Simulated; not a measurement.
# CH₄AlFO₂: one molecule under many settings

How do the results and run time of CH₄AlFO₂ respond when the settings are drawn wide?

Method: the settings change from run to run; program: unnamed code, Gaussian basis.

### Step 1. The molecule

The structure was relaxed beforehand with PBE0-D4 in a triple-zeta def2 set.

9 atoms, charge 0, spin multiplicity 1.

Atoms are counted from 1 here; the program's logs count them from 0.

Bond lengths: O1–Al2 1.918 Å, O1–H6 0.965 Å, Al2–C3 1.949 Å, Al2–F5 1.655 Å, Al2–H7 1.574 Å, C3–O4 1.360 Å, C3–H8 1.091 Å, O4–H9 0.964 Å. Angles: Al2–O1–H6 115.3°, O1–Al2–C3 49.3°, O1–Al2–F5 111.1°, O1–Al2–H7 113.0°, C3–Al2–F5 117.3°, C3–Al2–H7 122.3°, F5–Al2–H7 119.8°, Al2–C3–O4 123.4°, Al2–C3–H8 122.9°, O4–C3–H8 113.5°, C3–O4–H9 110.8°.

### Step 2. revPBE/6-31G

This run has charge +1, multiplicity 2, atoms shaken by 0.08 Å, D3(BJ) with three-body dispersion.

Input file in.yaml:

```yaml
crystal:
  periodic: [false, false, false]
  atoms:
    - {symbol: O, position_ang: [-0.576494, 0.191151, 0.758352]}
    - {symbol: Al, position_ang: [0.251199, 1.303201, -0.458611]}
    - {symbol: C, position_ang: [0.056286, -0.707937, -0.481568]}
    - {symbol: O, position_ang: [0.590340, -1.562090, -0.143012]}
    - {symbol: F, position_ang: [-1.045002, 2.204827, -1.090276]}
    - {symbol: H, position_ang: [-0.098238, 0.139823, 1.647392]}
    - {symbol: H, position_ang: [1.683653, 1.864017, 0.183945]}
    - {symbol: H, position_ang: [-1.194121, -0.997151, -0.698448]}
    - {symbol: H, position_ang: [0.179819, -2.325592, 0.309112]}
basis:
  gaussian: {orbitals: 6-31G}
total_charge: 1
magnetization: {spin_polarized: true, initial_magnetization: 1}
hamiltonian: {xc: {name: revPBE}, dispersion: d3bjatm}
```

Run with:

```console
$ dft run in.yaml --threads 2 --pin off --events-out ev --progress --plain --max-ram 4352MiB
```

Log:

```text
Functional definition: revPBE
  name "revPBE"
  cite "Zhang & Yang, Phys. Rev. Lett. 80, 890 (1998) doi:10.1103/PhysRevLett.80.890"
  cite "Perdew, Burke & Ernzerhof, Phys. Rev. Lett. 77, 3865 (1996) doi:10.1103/PhysRevLett.77.3865"
  parameter kappa = 1.245
  parameter beta = 0.06672455060314922
  exchange = pbe_x(kappa = kappa, mu = beta*pi^2/3)
  correlation = pbe_c(beta = beta)
622 factors; integrals over basis functions are off by at most 2.2e-4 eV
mean field evaluation 1: about -14464.8935 eV, gradient 7.9e1 eV
mean field evaluation 2: about -14254.7857 eV, gradient 2.1e2 eV
mean field evaluation 4: about -14475.5439 eV, gradient 5.5e1 eV
mean field evaluation 8: about -14490.7502 eV, gradient 1.3e0 eV
mean field evaluation 16: about -14490.7409 eV, gradient 2.7e-3 eV
mean field evaluation 32: about -14489.8825 eV, gradient 3.6e0 eV
mean field -14490.74091675 eV, -532.5249065137 hartree, gradient 5.9e-5 eV, S^2 0.751995; 3 other end points of the search recorded, 0 dependent functions left out
reference -14490.74097441 eV, -532.5249086326 hartree; 24, 23 occupied and 33, 34 virtual orbitals, 622 factors
Total energy: -14491.11754544 eV, -532.5387473627 hartree
```

It took 1.9 s on 2 threads of Arm Neoverse V2, shared host.

⟨S²⟩ 0.752.

### Step 3. revPBE0/cc-pVTZ-DK

Set apart from the defaults: D4 dispersion.

Input file in.yaml:

```yaml
crystal:
  periodic: [false, false, false]
  atoms:
    - {symbol: O, position_ang: [-0.579986, 0.232641, 0.924989]}
    - {symbol: Al, position_ang: [0.238050, 1.275944, -0.460934]}
    - {symbol: C, position_ang: [-0.190194, -0.624108, -0.384540]}
    - {symbol: O, position_ang: [0.715325, -1.583786, -0.055014]}
    - {symbol: F, position_ang: [-0.865235, 2.274938, -1.185423]}
    - {symbol: H, position_ang: [0.011212, -0.046898, 1.635133]}
    - {symbol: H, position_ang: [1.652141, 1.836638, -0.055314]}
    - {symbol: H, position_ang: [-1.162852, -1.024144, -0.673464]}
    - {symbol: H, position_ang: [0.270237, -2.387625, 0.237365]}
basis:
  gaussian: {orbitals: cc-pVTZ-DK}
hamiltonian: {xc: {name: revPBE0}, dispersion: d4}
```

Launched as before.

Log, shortened:

```text
Functional definition: revPBE0
  name "revPBE0"
  cite "Zhang & Yang, Phys. Rev. Lett. 80, 890 (1998) doi:10.1103/PhysRevLett.80.890"
  cite "Adamo & Barone, J. Chem. Phys. 110, 6158 (1999) doi:10.1063/1.478522"
  cite "Perdew, Burke & Ernzerhof, Phys. Rev. Lett. 77, 3865 (1996) doi:10.1103/PhysRevLett.77.3865"
[...]
1181 factors; their error is unknown
[...]
mean field -14527.14351714 eV, -533.8626774035 hartree, gradient 4.1e-5 eV, S^2 0.000000; 0 other end points of the search recorded, 0 dependent functions left out
reference -14527.14356120 eV, -533.8626790224 hartree; 24, 24 occupied and 186, 186 virtual orbitals, 1181 factors
Total energy: -14527.50609300 eV, -533.8760018204 hartree
Relativity: scalar
```

Run time: 2.6 s. Hardware: 2 threads of Arm Neoverse V2, shared host.

### Step 4. PBE0/aug-pcseg-2

Options: charge +1, multiplicity 2, atoms shaken by 0.15 Å, D4 dispersion.

Input file in.yaml:

```yaml
crystal:
  periodic: [false, false, false]
  atoms:
    - {symbol: O, position_ang: [-0.479385, 0.224881, 0.895916]}
    - {symbol: Al, position_ang: [0.255369, 1.073076, -0.649366]}
    - {symbol: C, position_ang: [0.019278, -0.984625, -0.413877]}
    - {symbol: O, position_ang: [0.475281, -1.677822, 0.141226]}
    - {symbol: F, position_ang: [-0.960177, 2.200877, -1.140105]}
    - {symbol: H, position_ang: [-0.047766, -0.159601, 1.446981]}
    - {symbol: H, position_ang: [1.674814, 1.744151, 0.044937]}
    - {symbol: H, position_ang: [-1.246580, -1.106731, -0.616844]}
    - {symbol: H, position_ang: [0.292663, -2.608083, 0.487073]}
basis:
  gaussian: {orbitals: aug-pcseg-2}
total_charge: 1
magnetization: {spin_polarized: true, initial_magnetization: 1}
hamiltonian: {xc: {name: PBE0}, dispersion: d4}
output: {forces: true}
```

Launched as before.

Log, shortened:

```text
Functional definition: PBE0
  name "PBE0"
  cite "Adamo & Barone, J. Chem. Phys. 110, 6158 (1999) doi:10.1063/1.478522"
  cite "Perdew, Burke & Ernzerhof, Phys. Rev. Lett. 77, 3865 (1996) doi:10.1103/PhysRevLett.77.3865"
  parent pbe
[...]
1375 factors; their error is unknown
[...]
mean field -14487.79967284 eV, -532.4168177936 hartree, gradient 5.8e-5 eV, S^2 0.761436; 2 other end points of the search recorded, 0 dependent functions left out
[...]
reference -14487.79971821 eV, -532.4168194609 hartree; 24, 23 occupied and 302, 303 virtual orbitals, 1375 factors
Total energy: -14487.91208023 eV, -532.4209486888 hartree
Atom 0 at    -0.479385     0.224881     0.895916 Å, force    -7.937434     7.854896   -12.135868 eV/Å
Atom 1 at     0.255369     1.073076    -0.649366 Å, force    -1.079675     3.961695     1.970513 eV/Å
Atom 2 at     0.019278    -0.984625    -0.413877 Å, force   -22.212712    25.124102   -18.552315 eV/Å
Atom 3 at     0.475281    -1.677822     0.141226 Å, force    19.107828   -28.510071    19.990139 eV/Å
Atom 4 at    -0.960177     2.200877    -1.140105 Å, force     1.779698    -2.186035     0.189694 eV/Å
Atom 5 at    -0.047766    -0.159601     1.446981 Å, force     8.309279    -6.599477    11.148046 eV/Å
Atom 6 at     1.674814     1.744151     0.044937 Å, force    -0.681437    -0.830317    -1.131313 eV/Å
Atom 7 at    -1.246580    -1.106731    -0.616844 Å, force     2.604662     0.291945    -0.955110 eV/Å
Atom 8 at     0.292663    -2.608083     0.487073 Å, force     0.109791     0.893262    -0.523786 eV/Å
Dipole moment:     0.563041    -2.016505     0.183660 e Å
```

Wall time 23 s (2 threads of Arm Neoverse V2, shared host); peak memory 1.3 GiB.

Largest force 39.718 eV/Å, ⟨S²⟩ 0.761.

### Step 5. PBE0-DH/STO-3G

Options: a point charge of -1.00 e beside it, high accuracy.

Input file in.yaml:

```yaml
crystal:
  periodic: [false, false, false]
  atoms:
    - {symbol: O, position_ang: [-0.579986, 0.232641, 0.924989]}
    - {symbol: Al, position_ang: [0.238050, 1.275944, -0.460934]}
    - {symbol: C, position_ang: [-0.190194, -0.624108, -0.384540]}
    - {symbol: O, position_ang: [0.715325, -1.583786, -0.055014]}
    - {symbol: F, position_ang: [-0.865235, 2.274938, -1.185423]}
    - {symbol: H, position_ang: [0.011212, -0.046898, 1.635133]}
    - {symbol: H, position_ang: [1.652141, 1.836638, -0.055314]}
    - {symbol: H, position_ang: [-1.162852, -1.024144, -0.673464]}
    - {symbol: H, position_ang: [0.270237, -2.387625, 0.237365]}
basis:
  gaussian: {orbitals: STO-3G, point_charges: [{charge: -1.00, position_ang: [4.704, 0.117, -0.384]}]}
hamiltonian: {xc: {name: PBE0-DH}}
accuracy: high
output: {forces: true}
```

Launched as before.

Log, shortened:

```text
Functional definition: PBE0-DH
  name "PBE0-DH"
  cite "Brémond & Adamo, J. Chem. Phys. 135, 024106 (2011) doi:10.1063/1.3604569"
  cite "Perdew, Burke & Ernzerhof, Phys. Rev. Lett. 77, 3865 (1996) doi:10.1103/PhysRevLett.77.3865"
[...]
696 factors; integrals over basis functions are off by at most 3.9e-8 eV
[...]
mean field -14307.78886880 eV, -525.8015427609 hartree, gradient 2.2e-8 eV, S^2 0.000000; 0 other end points of the search recorded, 0 dependent functions left out
9 core orbitals not correlated: weight in the atoms' cores, before any rotation towards them, 0.999 or more for the frozen orbitals, at most 0.000 for the correlated occupied ones
reference -14307.78886992 eV, -525.8015428019 hartree; 15, 15 occupied and 9, 9 virtual orbitals, 696 factors
second order -6.58961383 eV of doubles, -0.00000000 eV of singles
[...]
Total energy: -14308.61257165 eV, -525.8318132821 hartree
Atom 0 at    -0.579986     0.232641     0.924989 Å, force    -1.739194     1.036663    -2.840579 eV/Å
Atom 1 at     0.238050     1.275944    -0.460934 Å, force     1.215048    -0.007648     0.587528 eV/Å
Atom 2 at    -0.190194    -0.624108    -0.384540 Å, force    -0.660283     2.462480     0.548365 eV/Å
Atom 3 at     0.715325    -1.583786    -0.055014 Å, force     3.167333     1.178380    -0.548486 eV/Å
Atom 4 at    -0.865235     2.274938    -1.185423 Å, force     0.402481    -0.689171     0.454576 eV/Å
Atom 5 at     0.011212    -0.046898     1.635133 Å, force     1.972861    -0.845469     1.643450 eV/Å
Atom 6 at     1.652141     1.836638    -0.055314 Å, force    -1.863974    -0.654461    -0.410920 eV/Å
Atom 7 at    -1.162852    -1.024144    -0.673464 Å, force    -0.776513    -0.284701    -0.287669 eV/Å
Atom 8 at     0.270237    -2.387625     0.237365 Å, force    -1.765575    -2.183173     0.843338 eV/Å
Dipole moment:     0.075011    -0.465961     0.341207 e Å
```

Run time: 4.6 s. Hardware: 2 threads of Arm Neoverse V2, shared host.

Largest force 3.488 eV/Å, dipole 2.80 D.

### Step 6. r2SCAN50/cc-pVTZ-DK

Options: atoms shaken by 0.03 Å, a point charge of 0.50 e beside it.

Input file in.yaml:

```yaml
crystal:
  periodic: [false, false, false]
  atoms:
    - {symbol: O, position_ang: [-0.648536, 0.206021, 0.951513]}
    - {symbol: Al, position_ang: [0.198798, 1.271050, -0.410910]}
    - {symbol: C, position_ang: [-0.154676, -0.624625, -0.400529]}
    - {symbol: O, position_ang: [0.699191, -1.571085, 0.012798]}
    - {symbol: F, position_ang: [-0.906309, 2.260426, -1.162460]}
    - {symbol: H, position_ang: [-0.044219, -0.086353, 1.614357]}
    - {symbol: H, position_ang: [1.665701, 1.825058, -0.032437]}
    - {symbol: H, position_ang: [-1.197761, -1.020847, -0.642400]}
    - {symbol: H, position_ang: [0.275764, -2.444721, 0.243719]}
basis:
  gaussian: {orbitals: cc-pVTZ-DK, point_charges: [{charge: 0.50, position_ang: [4.976, -0.222, 0.624]}]}
hamiltonian: {xc: {name: r2SCAN50}}
output: {forces: true}
```

Same command.

Log, shortened:

```text
Functional definition: r2SCAN50
  name "r2SCAN50"
  cite "Bursch, Neugebauer, Ehlert & Grimme, J. Chem. Phys. 156, 134105 (2022) doi:10.1063/5.0086040"
  cite "Furness, Kaplan, Ning, Perdew & Sun, J. Phys. Chem. Lett. 11, 8208 (2020) doi:10.1021/acs.jpclett.0c02405"
  cite "Furness, Kaplan, Ning, Perdew & Sun, J. Phys. Chem. Lett. 11, 9248 (2020) doi:10.1021/acs.jpclett.0c03077"
  parent r2scan
[...]
1294 factors; their error is unknown
[...]
mean field -14525.43271046 eV, -533.7998064176 hartree, gradient 3.7e-5 eV, S^2 0.000000; 0 other end points of the search recorded, 0 dependent functions left out
[...]
reference -14525.43271925 eV, -533.7998067406 hartree; 24, 24 occupied and 186, 186 virtual orbitals, 1294 factors
Total energy: -14525.43271925 eV, -533.7998067406 hartree
Relativity: scalar
Atom 0 at    -0.648536     0.206021     0.951513 Å, force     0.456554     0.437516    -1.031078 eV/Å
Atom 1 at     0.198798     1.271050    -0.410910 Å, force    -0.157836     0.541434     0.133651 eV/Å
Atom 2 at    -0.154676    -0.624625    -0.400529 Å, force    -2.556773    -1.039567     0.611665 eV/Å
Atom 3 at     0.699191    -1.571085     0.012798 Å, force    -0.344630    -1.895038     0.226703 eV/Å
Atom 4 at    -0.906309     2.260426    -1.162460 Å, force     0.497132    -0.408291     0.310393 eV/Å
Atom 5 at    -0.044219    -0.086353     1.614357 Å, force     0.181117    -0.056375     0.517008 eV/Å
Atom 6 at     1.665701     1.825058    -0.032437 Å, force    -0.511453    -0.230212    -0.077285 eV/Å
Atom 7 at    -1.197761    -1.020847    -0.642400 Å, force     1.841360     0.492778    -0.120976 eV/Å
Atom 8 at     0.275764    -2.444721     0.243719 Å, force     0.634397     2.129843    -0.545170 eV/Å
Dipole moment:    -0.084055    -0.853016     0.330288 e Å
```

Run time: 7.5 s. Hardware: 2 threads of Arm Neoverse V2, shared host; peak memory 0.52 GiB.

Largest force 2.827 eV/Å, dipole 4.41 D.

(Part 1 of 2 ends here.)
